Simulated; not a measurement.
# NiO2: structure and electronic properties, part 2 of 4

This session takes NiO2 and sets out to find the equilibrium cell and compute bands, density of states and charges.

DFT PBE+U+D3(BJ), scalar-relativistic, plane waves, PAW. Earlier steps stand in the parts before.

## 3. The relaxation

input.yaml reads:

```yaml
crystal:
  lattice:
    - [1.4021288975, 0.8095194964, 6.9742947559]
    - [-1.4021288975, 0.8095194964, 6.9742947559]
    - [0.0, -1.6190389929, 6.9742947559]
  atoms:
    - { symbol: Ni, position: [0.0, 0.0, 0.0] }
    - { symbol: O, position: [0.621211, 0.621211, 0.621211] }
    - { symbol: O, position: [0.378789, 0.378789, 0.378789] }
basis:
  ecutwfc: 420
kpoints:
  mp_grid: { grid: [12, 12, 12] }
hamiltonian:
  xc: pbe
  dispersion: d3bj
  hubbard: { sites: [{ species: Ni, l: d, u_eff: 6.2 }] }
scf:
  occupations: { method: gaussian, width: 0.02 }
output:
  forces: true
  stress: true
  eigenvalues: true
relax:
  adjacent_minimum: "off"
  f_tol: 0.005
  max_steps: 80
  cell: { stress_tol: 0.05 }
```

Launch:

```console
$ dft run input.yaml --threads 1 --pin off --max-ram 2560MiB --backend cpu --events-out ev --progress --plain --runs-dir out
```

The program printed:

```text
Warning: RAYON_NUM_THREADS=1 ignored (pool sized by the plan → 1); use --threads N
basis.fft_grid_basis auto: the FFT boxes are laid along the combinations [[1, 0, -1], [0, 1, -1], [0, 0, 1]] of the cell's own vectors, 2.804, 2.804 and 7.160 Å long. The dense box has 20×20×48 points. Along the cell's own vectors, as sized, it would have 48×48×48, 5.76 times as many. Of the 12 symmetry operations that the crystal satisfies within crystal.symmetry.tolerance (time reversal apart; of a slab, those that keep its plane) the dense box along the cell's own vectors carries 12, and the one as laid loses 8 of those. basis.fft_grid_basis: typed keeps the cell's own vectors: state it where this run's energies or levels are differenced outside the engine with another run's, or held beside a run that keeps those vectors.
Ni: projections on atomic orbitals take those of the free atom [Ne] 3s2 3p6 3d8 4s2, of charge +0.00 (hamiltonian.pseudopotentials.projection_atoms); the dataset's partial waves leave at most 1.6e-6 of an orbital's norm unspanned inside its sphere
O: projections on atomic orbitals take those of the free atom [He] 2s2 2p4, of charge +0.00 (hamiltonian.pseudopotentials.projection_atoms); the dataset's partial waves leave at most 1.9e-8 of an orbital's norm unspanned inside its sphere
Engine: dft, x86_64-unknown-linux-gnu
Pseudopotentials: kind: paw
Pseudopotential: Ni, paw, valence charge 18, recommended cutoff 420 eV (normal), Ni.paw
Pseudopotential: O, paw, valence charge 6, recommended cutoff 420 eV (normal), O.paw
Functional definition: PBE
  parameter kappa = 0.804
  parameter beta = 0.06672455060314922
  exchange = pbe_x(kappa = kappa, mu = beta*pi^2/3)
  correlation = pbe_c(beta = beta)
Crystal: 3 atoms, lattice volume = 47.497 Å³
Basis set: ecut = 420 eV, 941 PW (Γ), FFT grids on a1−a3, a2−a3, a3, exchange–correlation on 40×40×96 points (8 copies of the dense FFT grid, shifted against one another)
Bands: 19, of which v1, the nominal top of the filled ones, is band 15 counted from 1 (14 counted from 0)
Symmetry: 12 space group operations
Space group: R-3m (ITA 166), of the structure as read, at distance tolerance 3.6e-5 Å
k-points: 189 of 1728
Non-local potential: Ni, projectors of the file, l = 0: 3, l = 1: 2, l = 2: 3, l = 3: 1
Non-local potential: O, projectors of the file, l = 0: 2, l = 1: 2, l = 2: 1
PAW form: soft (Blöchl's): semilocal exchange-correlation on the pseudo side does not see the compensation charge
PAW one-centre angular grid: Ni, 590 points (default); XC on 64 Gauss nodes
PAW one-centre angular grid: O, 110 points (default); XC on 64 Gauss nodes
Initial density: superposition of atomic densities (chi_scale 0.1, normalization cell, long waves of neutral atoms under a Hubbard term (reshape's long-wave potential 0.55 eV rms, cloud 1.90 Å wide))
Initial wavefunctions: pseudopotential atomic-orbital guess
Functional: x = pbe(κ = 0.804, μ = 0.2195149727645171), c = pbe(β = 0.06672455060314922)
SCF iter   1: F=—  HF=-6973.929265 eV  |F-HF|=—  |Δ(HF+E_count)|=         —  Δρ=3.31e-1  dr2=4.32e1  ethr=3.10e-3  ⟨swp⟩=6.4  Hψ=18020  notcnv=0
preconditioner: auto → none  [insulator: Δε(μ)=0.113 eV  Ē_g=13.934 eV  σ=0.020 eV  W_gap=1.00  n_scr=4 (ndim 8)  ℏωp=25.3 eV  f_vac=0.409  D(μ)=0.00/eV (n_scr^D=0)  ε∞_Penn≈4.3]
SCF iter   2: F=—  HF=-7004.768017 eV  |F-HF|=—  |Δ(HF+E_count)|=    3.08e1  Δρ=8.19e-1  dr2=2.57e2  ethr=3.10e-3  ⟨swp⟩=5.4  Hψ=13263  notcnv=0  defer=1  recentre
preconditioner: auto → LDOS  [metal: Δε(μ)=0.003 eV  Ē_g=14.439 eV  σ=0.020 eV  W_gap=0.09  n_scr=4 (ndim 8)  ℏωp=25.3 eV  f_vac=0.431  D(μ)=7.77/eV (n_scr^D=138)  β→1.0]
SCF iter   3: F=—  HF=-6968.368164 eV  |F-HF|=—  |Δ(HF+E_count)|=    3.64e1  Δρ=6.14e-2  dr2=4.42e-1  ethr=3.10e-3  ⟨swp⟩=4.4  Hψ=12472  notcnv=0  defer=40
SCF iter   4: F=—  HF=-6968.854384 eV  |F-HF|=—  |Δ(HF+E_count)|=   4.86e-1  Δρ=5.35e-2  dr2=8.51e-1  ethr=1.47e-3  ⟨swp⟩=3.6  Hψ=8166  notcnv=0
SCF iter   5: F=—  HF=-6968.873827 eV  |F-HF|=—  |Δ(HF+E_count)|=   1.94e-2  Δρ=1.22e-2  dr2=1.35e-1  ethr=1.47e-3  ⟨swp⟩=3.1  Hψ=7356  notcnv=0
SCF iter   6: F=—  HF=-6968.859221 eV  |F-HF|=—  |Δ(HF+E_count)|=   1.46e-2  Δρ=1.18e-2  dr2=4.91e-2  ethr=4.49e-4  ⟨swp⟩=3.2  Hψ=5955  notcnv=0
SCF iter   7: F=—  HF=-6968.861456 eV  |F-HF|=—  |Δ(HF+E_count)|=   2.23e-3  Δρ=4.28e-3  dr2=7.24e-3  ethr=1.64e-4  ⟨swp⟩=3.3  Hψ=5536  notcnv=0
SCF iter   8: F=—  HF=-6968.867132 eV  |F-HF|=—  |Δ(HF+E_count)|=   5.68e-3  Δρ=2.64e-3  dr2=3.50e-3  ethr=2.41e-5  ⟨swp⟩=4.6  Hψ=8326  notcnv=0  defer=2
SCF iter   9: F=—  HF=-6968.867618 eV  |F-HF|=—  |Δ(HF+E_count)|=   4.86e-4  Δρ=8.83e-4  dr2=2.97e-4  ethr=1.17e-5  ⟨swp⟩=4.1  Hψ=6583  notcnv=0  defer=1
SCF iter  10: F=—  HF=-6968.867651 eV  |F-HF|=—  |Δ(HF+E_count)|=   3.27e-5  Δρ=9.39e-5  dr2=3.01e-6  ethr=9.91e-7  ⟨swp⟩=2.3  Hψ=6177  notcnv=0
SCF iter  11: F=—  HF=-6968.867650 eV  |F-HF|=—  |Δ(HF+E_count)|=   1.19e-6  Δρ=5.44e-5  dr2=9.62e-7  ethr=1.00e-8  ⟨swp⟩=2.0  Hψ=6397  notcnv=0
SCF iter  12: F=-6968.867650 eV  HF=-6968.867650 eV  |F-HF|=1.89e-8  |Δ(HF+E_count)|=   1.13e-7  Δρ=8.38e-6  dr2=2.11e-8  ethr=3.33e-10  ⟨swp⟩=4.6  Hψ=18698  notcnv=0
SCF 1 converged in 12 iterations: F = -6968.867650 eV  dr2 = 2.11e-8
relax step   1: F+E_penalty+E_count = -6968.86764952 eV  Δ(F+E_penalty+E_count) = +0.000e0 eV  max|allowed force component| = 1.574e-1 eV/Å  Δτ_max = 0.0000 Å  P = +0.607 GPa  Ω = 47.497 Å³  (12 SCF iters, dr2 threshold 1.00e-7 eV, accepted)
Crystal: 3 atoms, lattice volume = 47.004 Å³
Basis set: ecut = 420 eV, 929 PW (Γ), FFT grids on a1−a3, a2−a3, a3, exchange–correlation on 40×40×96 points (8 copies of the dense FFT grid, shifted against one another)
Initial density: handed on by an earlier stage of this run
Initial wavefunctions: those handed on with the density
iter 1 solved again at ethr=2.96e-5 eV; its pass at ethr=3.10e-3 eV (dr2=8.87e-3 eV) is discarded
SCF iter   1: F=—  HF=-6968.872484 eV  |F-HF|=—  |Δ(HF+E_count)|=         —  Δρ=4.84e-3  dr2=8.99e-3  ethr=2.96e-5  ⟨swp⟩=2.0  Hψ=21653  notcnv=0
preconditioner: auto → none  [insulator: Δε(μ)=1.826 eV  Ē_g=12.898 eV  σ=0.020 eV  W_gap=1.00  n_scr=4 (ndim 8)  ℏωp=25.4 eV  f_vac=0.432  D(μ)=0.00/eV (n_scr^D=0)  ε∞_Penn≈4.9]
SCF iter   2: F=—  HF=-6968.881427 eV  |F-HF|=—  |Δ(HF+E_count)|=   8.94e-3  Δρ=1.63e-2  dr2=9.43e-2  ethr=2.96e-5  ⟨swp⟩=3.9  Hψ=8809  notcnv=0  recentre
SCF iter   3: F=—  HF=-6968.871524 eV  |F-HF|=—  |Δ(HF+E_count)|=   9.90e-3  Δρ=1.65e-3  dr2=6.05e-4  ethr=2.96e-5  ⟨swp⟩=3.4  Hψ=7484  notcnv=0
SCF iter   4: F=—  HF=-6968.871495 eV  |F-HF|=—  |Δ(HF+E_count)|=   2.93e-5  Δρ=4.72e-4  dr2=3.13e-5  ethr=2.02e-6  ⟨swp⟩=2.1  Hψ=5646  notcnv=0
SCF iter   5: F=—  HF=-6968.871501 eV  |F-HF|=—  |Δ(HF+E_count)|=   6.31e-6  Δρ=6.49e-5  dr2=4.91e-7  ethr=1.04e-7  ⟨swp⟩=2.1  Hψ=5106  notcnv=0
SCF iter   6: F=-6968.871501 eV  HF=-6968.871501 eV  |F-HF|=1.55e-8  |Δ(HF+E_count)|=   1.56e-7  Δρ=2.01e-5  dr2=8.33e-8  ethr=1.00e-9  ⟨swp⟩=7.2  Hψ=18517  notcnv=0
SCF 2 converged in 6 iterations: F = -6968.871501 eV  dr2 = 8.33e-8
relax step   2: F+E_penalty+E_count = -6968.87150119 eV  Δ(F+E_penalty+E_count) = -3.852e-3 eV  max|allowed force component| = 8.257e-2 eV/Å  Δτ_max = 0.0138 Å  P = +0.380 GPa  Ω = 47.004 Å³  energy of the carried Pulay correction = +1.807e-3 eV  (6 SCF iters, dr2 threshold 3.00e-7 eV, accepted)
Crystal: 3 atoms, lattice volume = 45.990 Å³
Basis set: ecut = 420 eV, 905 PW (Γ), FFT grids on a1−a3, a2−a3, a3, exchange–correlation on 40×40×96 points (8 copies of the dense FFT grid, shifted against one another)
iter 1 solved again at ethr=1.14e-4 eV; its pass at ethr=3.10e-3 eV (dr2=3.42e-2 eV) is discarded
SCF iter   1: F=—  HF=-6968.881150 eV  |F-HF|=—  |Δ(HF+E_count)|=         —  Δρ=9.49e-3  dr2=3.39e-2  ethr=1.14e-4  ⟨swp⟩=1.3  Hψ=21420  notcnv=0
preconditioner: auto → none  [insulator: Δε(μ)=1.785 eV  Ē_g=12.910 eV  σ=0.020 eV  W_gap=1.00  n_scr=4 (ndim 8)  ℏωp=25.7 eV  f_vac=0.417  D(μ)=0.00/eV (n_scr^D=0)  ε∞_Penn≈5.0]
SCF iter   2: F=—  HF=-6968.914611 eV  |F-HF|=—  |Δ(HF+E_count)|=   3.35e-2  Δρ=3.18e-2  dr2=3.53e-1  ethr=1.13e-4  ⟨swp⟩=4.1  Hψ=9471  notcnv=0  defer=1  recentre
SCF iter   3: F=—  HF=-6968.877466 eV  |F-HF|=—  |Δ(HF+E_count)|=   3.71e-2  Δρ=3.32e-3  dr2=2.35e-3  ethr=1.13e-4  ⟨swp⟩=3.1  Hψ=7932  notcnv=0
SCF iter   4: F=—  HF=-6968.877453 eV  |F-HF|=—  |Δ(HF+E_count)|=   1.27e-5  Δρ=9.33e-4  dr2=1.22e-4  ethr=7.83e-6  ⟨swp⟩=2.2  Hψ=5479  notcnv=0
SCF iter   5: F=—  HF=-6968.877479 eV  |F-HF|=—  |Δ(HF+E_count)|=   2.56e-5  Δρ=1.30e-4  dr2=1.66e-6  ethr=4.05e-7  ⟨swp⟩=2.2  Hψ=5760  notcnv=0
SCF iter   6: F=-6968.877480 eV  HF=-6968.877480 eV  |F-HF|=3.25e-9  |Δ(HF+E_count)|=   1.20e-6  Δρ=3.80e-5  dr2=2.46e-7  ethr=1.00e-9  ⟨swp⟩=7.9  Hψ=20587  notcnv=0
SCF 3 converged in 6 iterations: F = -6968.877480 eV  dr2 = 2.46e-7
relax step   3: F+E_penalty+E_count = -6968.87748021 eV  Δ(F+E_penalty+E_count) = -5.979e-3 eV  max|allowed force component| = 1.356e-2 eV/Å  Δτ_max = 0.0269 Å  P = -0.040 GPa  Ω = 45.990 Å³  energy of the carried Pulay correction = +5.581e-3 eV  (6 SCF iters, dr2 threshold 3.00e-7 eV, accepted)
[... from here on, the SCF cycles and remarks between the steps are left out ...]
relax step   4: F+E_penalty+E_count = -6968.88270909 eV  Δ(F+E_penalty+E_count) = -5.229e-3 eV  max|allowed force component| = 3.385e-2 eV/Å  Δτ_max = 0.0243 Å  P = -0.176 GPa  Ω = 44.963 Å³  energy of the carried Pulay correction = +9.492e-3 eV  (7 SCF iters, dr2 threshold 2.47e-7 eV, accepted)
relax step   5: F+E_penalty+E_count = -6968.88631846 eV  Δ(F+E_penalty+E_count) = -3.609e-3 eV  max|allowed force component| = 5.202e-3 eV/Å  Δτ_max = 0.0140 Å  P = +0.062 GPa  Ω = 44.248 Å³  energy of the carried Pulay correction = +1.227e-2 eV  (6 SCF iters, dr2 threshold 3.00e-7 eV, accepted)
relax step   6: F+E_penalty+E_count = -6968.89777353 eV  Δ(F+E_penalty+E_count) = -1.146e-2 eV  max|allowed force component| = 1.022e-1 eV/Å  Δτ_max = 0.0499 Å  P = +0.471 GPa  Ω = 41.997 Å³  energy of the carried Pulay correction = +2.129e-2 eV  (9 SCF iters, dr2 threshold 6.52e-8 eV, accepted)
relax step   7: F+E_penalty+E_count = -6968.91060366 eV  Δ(F+E_penalty+E_count) = -1.283e-2 eV  max|allowed force component| = 1.979e-1 eV/Å  Δτ_max = 0.0556 Å  P = +0.802 GPa  Ω = 39.754 Å³  energy of the carried Pulay correction = +3.074e-2 eV  (7 SCF iters, dr2 threshold 3.00e-7 eV, accepted)
relax step   8: F+E_penalty+E_count = -6968.92689481 eV  Δ(F+E_penalty+E_count) = -1.629e-2 eV  max|allowed force component| = 2.219e-1 eV/Å  Δτ_max = 0.0664 Å  P = +0.591 GPa  Ω = 37.552 Å³  energy of the carried Pulay correction = +4.051e-2 eV  (7 SCF iters, dr2 threshold 3.00e-7 eV, accepted)
relax step   9: F+E_penalty+E_count = -6968.94715102 eV  Δ(F+E_penalty+E_count) = -2.026e-2 eV  max|allowed force component| = 1.658e-1 eV/Å  Δτ_max = 0.0836 Å  P = +0.501 GPa  Ω = 35.192 Å³  energy of the carried Pulay correction = +5.156e-2 eV  (7 SCF iters, dr2 threshold 3.00e-7 eV, accepted)
relax step  10: F+E_penalty+E_count = -6968.81744608 eV  Δ(F+E_penalty+E_count) = +1.297e-1 eV  max|allowed force component| = 1.306e0 eV/Å  Δτ_max = 0.0287 Å  P = -9.380 GPa  Ω = 37.834 Å³  energy of the carried Pulay correction = +3.923e-2 eV  (8 SCF iters, dr2 threshold 3.00e-7 eV, rejected (line search))
relax step  11: F+E_penalty+E_count = -6968.95430193 eV  Δ(F+E_penalty+E_count) = -7.151e-3 eV  max|allowed force component| = 1.346e-2 eV/Å  Δτ_max = 0.0410 Å  P = +0.006 GPa  Ω = 34.349 Å³  energy of the carried Pulay correction = +5.566e-2 eV  (12 SCF iters, accepted)
relax step  12: F+E_penalty+E_count = -6968.95492608 eV  Δ(F+E_penalty+E_count) = -6.241e-4 eV  max|allowed force component| = 8.132e-3 eV/Å  Δτ_max = 0.0045 Å  P = +0.006 GPa  Ω = 34.240 Å³  energy of the carried Pulay correction = +5.620e-2 eV  (6 SCF iters, dr2 threshold 1.13e-8 eV, accepted)
relax step  13: F+E_penalty+E_count = -6968.95597506 eV  Δ(F+E_penalty+E_count) = -1.049e-3 eV  max|allowed force component| = 3.535e-3 eV/Å  Δτ_max = 0.0079 Å  P = +0.018 GPa  Ω = 34.040 Å³  energy of the carried Pulay correction = +5.719e-2 eV  (8 SCF iters, dr2 threshold 4.13e-9 eV, accepted)
relax step  14: F+E_penalty+E_count = -6968.94439836 eV  Δ(F+E_penalty+E_count) = +1.158e-2 eV  max|allowed force component| = 4.313e-3 eV/Å  Δτ_max = 0.0000 Å  P = -0.538 GPa  Ω = 34.040 Å³  stress off target by 7.23e-1 GPa  SCF on the basis re-selected at this cell (its energy is not comparable with the rows above)  (8 SCF iters)
relax step  15: F+E_penalty+E_count = -6968.95167594 eV  Δ(F+E_penalty+E_count) = -7.278e-3 eV  max|allowed force component| = 4.249e-2 eV/Å  Δτ_max = 0.0573 Å  P = +0.783 GPa  Ω = 32.473 Å³  energy of the carried Pulay correction = +8.053e-3 eV  (7 SCF iters, dr2 threshold 3.00e-7 eV, rejected (line search))
relax step  16: F+E_penalty+E_count = -6968.95041010 eV  Δ(F+E_penalty+E_count) = -6.012e-3 eV  max|allowed force component| = 2.599e-3 eV/Å  Δτ_max = 0.0306 Å  P = +0.015 GPa  Ω = 33.231 Å³  energy of the carried Pulay correction = +4.174e-3 eV  (10 SCF iters, accepted)
relax step  17: F+E_penalty+E_count = -6968.95027114 eV  Δ(F+E_penalty+E_count) = +1.390e-4 eV  max|allowed force component| = 2.396e-4 eV/Å  Δτ_max = 0.0010 Å  P = +0.000 GPa  Ω = 33.259 Å³  energy of the carried Pulay correction = +4.029e-3 eV  (5 SCF iters, dr2 threshold 1.16e-8 eV, accepted)
relax step  18: F+E_penalty+E_count = -6968.94698964 eV  Δ(F+E_penalty+E_count) = +3.282e-3 eV  max|allowed force component| = 1.770e-5 eV/Å  Δτ_max = 0.0000 Å  P = -0.151 GPa  Ω = 33.259 Å³  stress off target by 2.67e-1 GPa  SCF on the basis re-selected at this cell (its energy is not comparable with the rows above)  (7 SCF iters)
relax step  19: F+E_penalty+E_count = -6968.94812637 eV  Δ(F+E_penalty+E_count) = -1.137e-3 eV  max|allowed force component| = 7.093e-5 eV/Å  Δτ_max = 0.0072 Å  P = -0.028 GPa  Ω = 33.074 Å³  energy of the carried Pulay correction = +9.597e-4 eV  (6 SCF iters, dr2 threshold 1.78e-7 eV, accepted)
relax step  20: F+E_penalty+E_count = -6968.94716884 eV  Δ(F+E_penalty+E_count) = +9.575e-4 eV  max|allowed force component| = 2.383e-4 eV/Å  Δτ_max = 0.0000 Å  P = -0.053 GPa  Ω = 33.074 Å³  stress off target by 1.02e-1 GPa  SCF on the basis re-selected at this cell (its energy is not comparable with the rows above)  (7 SCF iters)
relax step  21: F+E_penalty+E_count = -6968.94758512 eV  Δ(F+E_penalty+E_count) = -4.163e-4 eV  max|allowed force component| = 3.105e-4 eV/Å  Δτ_max = 0.0029 Å  P = -0.005 GPa  Ω = 32.999 Å³  energy of the carried Pulay correction = +3.896e-4 eV  (6 SCF iters, dr2 threshold 2.61e-8 eV, accepted)
iter 1 solved again at ethr=8.34e-8 eV; its pass at ethr=3.10e-3 eV (dr2=2.50e-5 eV) is discarded
SCF iter   1: F=—  HF=-6968.947193 eV  |F-HF|=—  |Δ(HF+E_count)|=         —  Δρ=2.51e-5  dr2=3.07e-8  ethr=8.34e-8  ⟨swp⟩=4.1  Hψ=27744  notcnv=0
preconditioner: auto → none  [insulator: Δε(μ)=1.388 eV  Ē_g=13.335 eV  σ=0.020 eV  W_gap=1.00  n_scr=10 (ndim 8)  ℏωp=30.3 eV  f_vac=0.233  D(μ)=0.00/eV (n_scr^D=0)  ε∞_Penn≈6.2]
SCF iter   2: F=—  HF=-6968.947192 eV  |F-HF|=—  |Δ(HF+E_count)|=   1.03e-6  Δρ=1.19e-5  dr2=1.05e-8  ethr=1.02e-10  ⟨swp⟩=2.9  Hψ=7016  notcnv=0
SCF iter   3: F=—  HF=-6968.947192 eV  |F-HF|=—  |Δ(HF+E_count)|=   1.61e-8  Δρ=1.42e-5  dr2=4.40e-8  ethr=3.51e-11  ⟨swp⟩=2.1  Hψ=5322  notcnv=0  recentre
SCF iter   4: F=—  HF=-6968.947192 eV  |F-HF|=—  |Δ(HF+E_count)|=  9.21e-10  Δρ=8.33e-6  dr2=1.60e-8  ethr=3.51e-11  ⟨swp⟩=2.0  Hψ=5418  notcnv=0
SCF iter   5: F=—  HF=-6968.947192 eV  |F-HF|=—  |Δ(HF+E_count)|=  4.62e-10  Δρ=6.30e-7  dr2=7.56e-11  ethr=3.51e-11  ⟨swp⟩=1.9  Hψ=4986  notcnv=0
SCF iter   6: F=-6968.947192 eV  HF=-6968.947192 eV  |F-HF|=9.09e-12  |Δ(HF+E_count)|=  1.64e-11  Δρ=1.85e-7  dr2=8.70e-12  ethr=1.00e-12  ⟨swp⟩=6.4  Hψ=17791  notcnv=0
SCF 22 converged in 6 iterations: F = -6968.947192 eV  dr2 = 8.70e-12
relax step  22: F+E_penalty+E_count = -6968.94719213 eV  Δ(F+E_penalty+E_count) = +3.930e-4 eV  max|allowed force component| = 3.746e-4 eV/Å  Δτ_max = 0.0000 Å  P = -0.011 GPa  Ω = 32.999 Å³  stress off target by 2.92e-2 GPa  SCF on the basis re-selected at this cell (its energy is not comparable with the rows above)  (6 SCF iters)
basis re-selected at this cell: Δ(F+E_penalty+E_count) = +3.930e-4 eV, ΔP = -0.005 GPa vs the last step (what re-selecting the basis moved, of the pressure what is left beyond the Pulay correction that the steps carried, after the strain that the cell walked since its last selection, with what the two solves' SCF thresholds leave and, on support functions, any second-order correction that the steps lacked; it is no measure of the basis error at this ecutwfc). This SCF's stress stands 2.92e-2 GPa from its target on what of the cell is left free (relax.cell.stress_tol is 5.00e-2 GPa) and its largest allowed force component is 3.75e-4 eV/Å (relax.f_tol is 5.00e-3 eV/Å): within both
SCF converged after 6 iterations
Free energy (F): -6968.947192 eV
Harris-Foulkes:  -6968.947192 eV  (|F-HF|=9.09e-12)
Internal energy: -6968.947192 eV  (E = F + TS)
E sigma→0 (E₀):  -6968.947192 eV
Fermi energy:    6.717740 eV
--- Per-component energies (eV) ---
  E_band       = -540.088498
  E_kinetic    = 623.581009
  E_local      = -6392.700619  (includes V_loc(G=0)·N_el)
  E_nonlocal   = 723.937087
  E_hartree    = 2698.826191
  E_xc         = -230.770780
  E_vxc        = -295.530128  (∫ρ·V_xc dr)
  E_hubbard    = 3.165258  (on-site DFT+U / exact-exchange correction)
  E_vhub       = -19.076354  (the Hubbard potential's part of the band-sum identity)
  E_paw        = -1935.518248  (= ΣΔE_a)
  E_vpaw       = -577.956454  (= ΣTr[D̂ρ^β])
  E_aug_tail   = 0.004854  (compensation charges beyond the density's cutoff)
  E_ewald      = -2459.035323
  E_disp       = -0.436621  (pairwise vdW)
  E_smearing   = -0.000000  (= −TS)
  E_closure    = 0.000000  (closes the sum)
  Σ components = -6968.947192   (vs F -6968.947192, Δ=0.00e0)
--- Forces (eV/Å), atoms counted from 1 ---
  atom   1  Ni     0.00000000     0.00000000     0.00000000
  atom   2  O      0.00000000     0.00000000    -0.00037459
  atom   3  O     -0.00000000    -0.00000000     0.00037459
  max |Σ_I F_I| component: 0.00e0 eV/Å
--- Stress (GPa, compression-positive) ---
       -0.001196      -0.000000      -0.000000
       -0.000000      -0.001196       0.000000
       -0.000000       0.000000      -0.029204
  P = ⅓ Tr σ = -0.0105 GPa (-0.105 kbar)
--- Band table (eV; the first three rows and the last of 189) ---
  k-point 0: bands = ["-97.3599", "-57.8025", "-57.8025", "-57.5208", "-13.0007", "-10.6764", "-0.4615", "0.4218", "0.4218", "2.3273", "2.3273", "4.6156", "5.4233", "5.4233", "5.6902", "8.6686", "8.6686", "14.0097", "17.7815"]
  k-point 1: bands = ["-97.3596", "-57.8058", "-57.8033", "-57.5204", "-12.9103", "-10.6824", "-0.3647", "0.3395", "0.5071", "2.2433", "2.2914", "4.4682", "5.2882", "5.4128", "5.7954", "8.4539", "8.6269", "14.3370", "18.1210"]
  k-point 2: bands = ["-97.3586", "-57.8150", "-57.8055", "-57.5191", "-12.6529", "-10.7018", "-0.1060", "0.1482", "0.7562", "2.0301", "2.1485", "4.0758", "5.0385", "5.3295", "5.9825", "7.9773", "8.5395", "15.1690", "18.9585"]
  k-point 188: bands = ["-97.3599", "-57.8025", "-57.8025", "-57.5209", "-12.9248", "-10.8138", "-0.1094", "0.4159", "0.4159", "2.3221", "2.3221", "4.5922", "5.1462", "5.4719", "5.4719", "8.6296", "8.6296", "16.0465", "16.0604"]
Occupation matrices written to <dir>
--- Relaxed structure (18 steps of the walk, 16 accepted, 4 SCFs on fresh bases) ---
  F+E_penalty+E_count = -6968.94719213 eV   max|allowed force component| = 3.746e-4 eV/Å   (the final SCF, on the basis selected at the relaxed cell)
  cell:  # Å, volume = 32.9994 Å³
    - [1.4021444806235988, 0.8095284933192024, 4.845402828530967]
    - [-1.4021444806235988, 0.8095284933192024, 4.845402828530967]
    - [-9.867103833708461e-34, -1.6190569866731443, 4.845402828525163]
  atoms:
    - { symbol: Ni, position: [5.527356087701864e-20, 5.527356087701851e-20, 5.527356088050879e-20] }
    - { symbol: O, position: [0.6007779186466354, 0.6007779186466354, 0.6007779186466355] }
    - { symbol: O, position: [0.3992220813533644, 0.3992220813533644, 0.3992220813533644] }
```

Wall time 2.5 min (1 thread of Intel Xeon 6975P-C (Granite Rapids), shared host); peak memory 0.66 GiB.

The steps of the relaxation:

| step | E - E(step 1) (eV/cell) | largest force component (eV/Å) | pressure (GPa) | volume (Å³) |
| --- | --- | --- | --- | --- |
| 1 | 0.0000 | 0.1574 | 0.61 | 47.50 |
| 2 | -0.0039 | 0.0826 | 0.38 | 47.00 |
| 3 | -0.0098 | 0.0136 | -0.04 | 45.99 |
| 4 | -0.0151 | 0.0339 | -0.18 | 44.96 |
| 5 | -0.0187 | 0.0052 | 0.06 | 44.25 |
| 6 | -0.0301 | 0.1022 | 0.47 | 42.00 |
| 7 | -0.0430 | 0.1979 | 0.80 | 39.75 |
| 8 | -0.0592 | 0.2219 | 0.59 | 37.55 |
| 9 | -0.0795 | 0.1658 | 0.50 | 35.19 |
| 10 | 0.0502 | 1.3062 | -9.38 | 37.83 |
| 11 | -0.0867 | 0.0135 | 0.01 | 34.35 |
| 12 | -0.0873 | 0.0081 | 0.01 | 34.24 |
| 13 | -0.0883 | 0.0035 | 0.02 | 34.04 |
| 14 | -0.0767 | 0.0043 | -0.54 | 34.04 |
| 15 | -0.0840 | 0.0425 | 0.78 | 32.47 |
| 16 | -0.0828 | 0.0026 | 0.02 | 33.23 |
| 17 | -0.0826 | 0.0002 | 0.00 | 33.26 |
| 18 | -0.0793 | 0.0000 | -0.15 | 33.26 |
| 19 | -0.0805 | 0.0001 | -0.03 | 33.07 |
| 20 | -0.0795 | 0.0002 | -0.05 | 33.07 |
| 21 | -0.0799 | 0.0003 | -0.01 | 33.00 |
| 22 | -0.0795 | 0.0004 | -0.01 | 33.00 |

Step 1 is the start. Steps 14, 18, 20, 22 each repeat the geometry before them on a plane-wave basis chosen anew, so the energy can jump there without any move. Steps 10, 15 were tried and not accepted. The walk judges its steps with a correction for the finite basis (Pulay term) that this column leaves out, so accepted steps can climb here and lower ones be refused.

Lengths and angles in the start's conventional setting:

|  | before | after | change |
| --- | --- | --- | --- |
| a (Å) | 2.804 | 2.804 | 0.0 % |
| b (Å) | 2.804 | 2.804 | 0.0 % |
| c (Å) | 20.923 | 14.536 | -30.5 % |
| volume (Å³/atom) | 15.83 | 11.00 | -30.5 % |
| shortest distance (Å) | 1.878 | 1.881 | +0.2 % |
| space group (0.01 Å) | R-3m | R-3m | same |

The run keeps the 12 symmetry operations of the start, so it could not have lowered the symmetry.

[end of part 2 of 4]
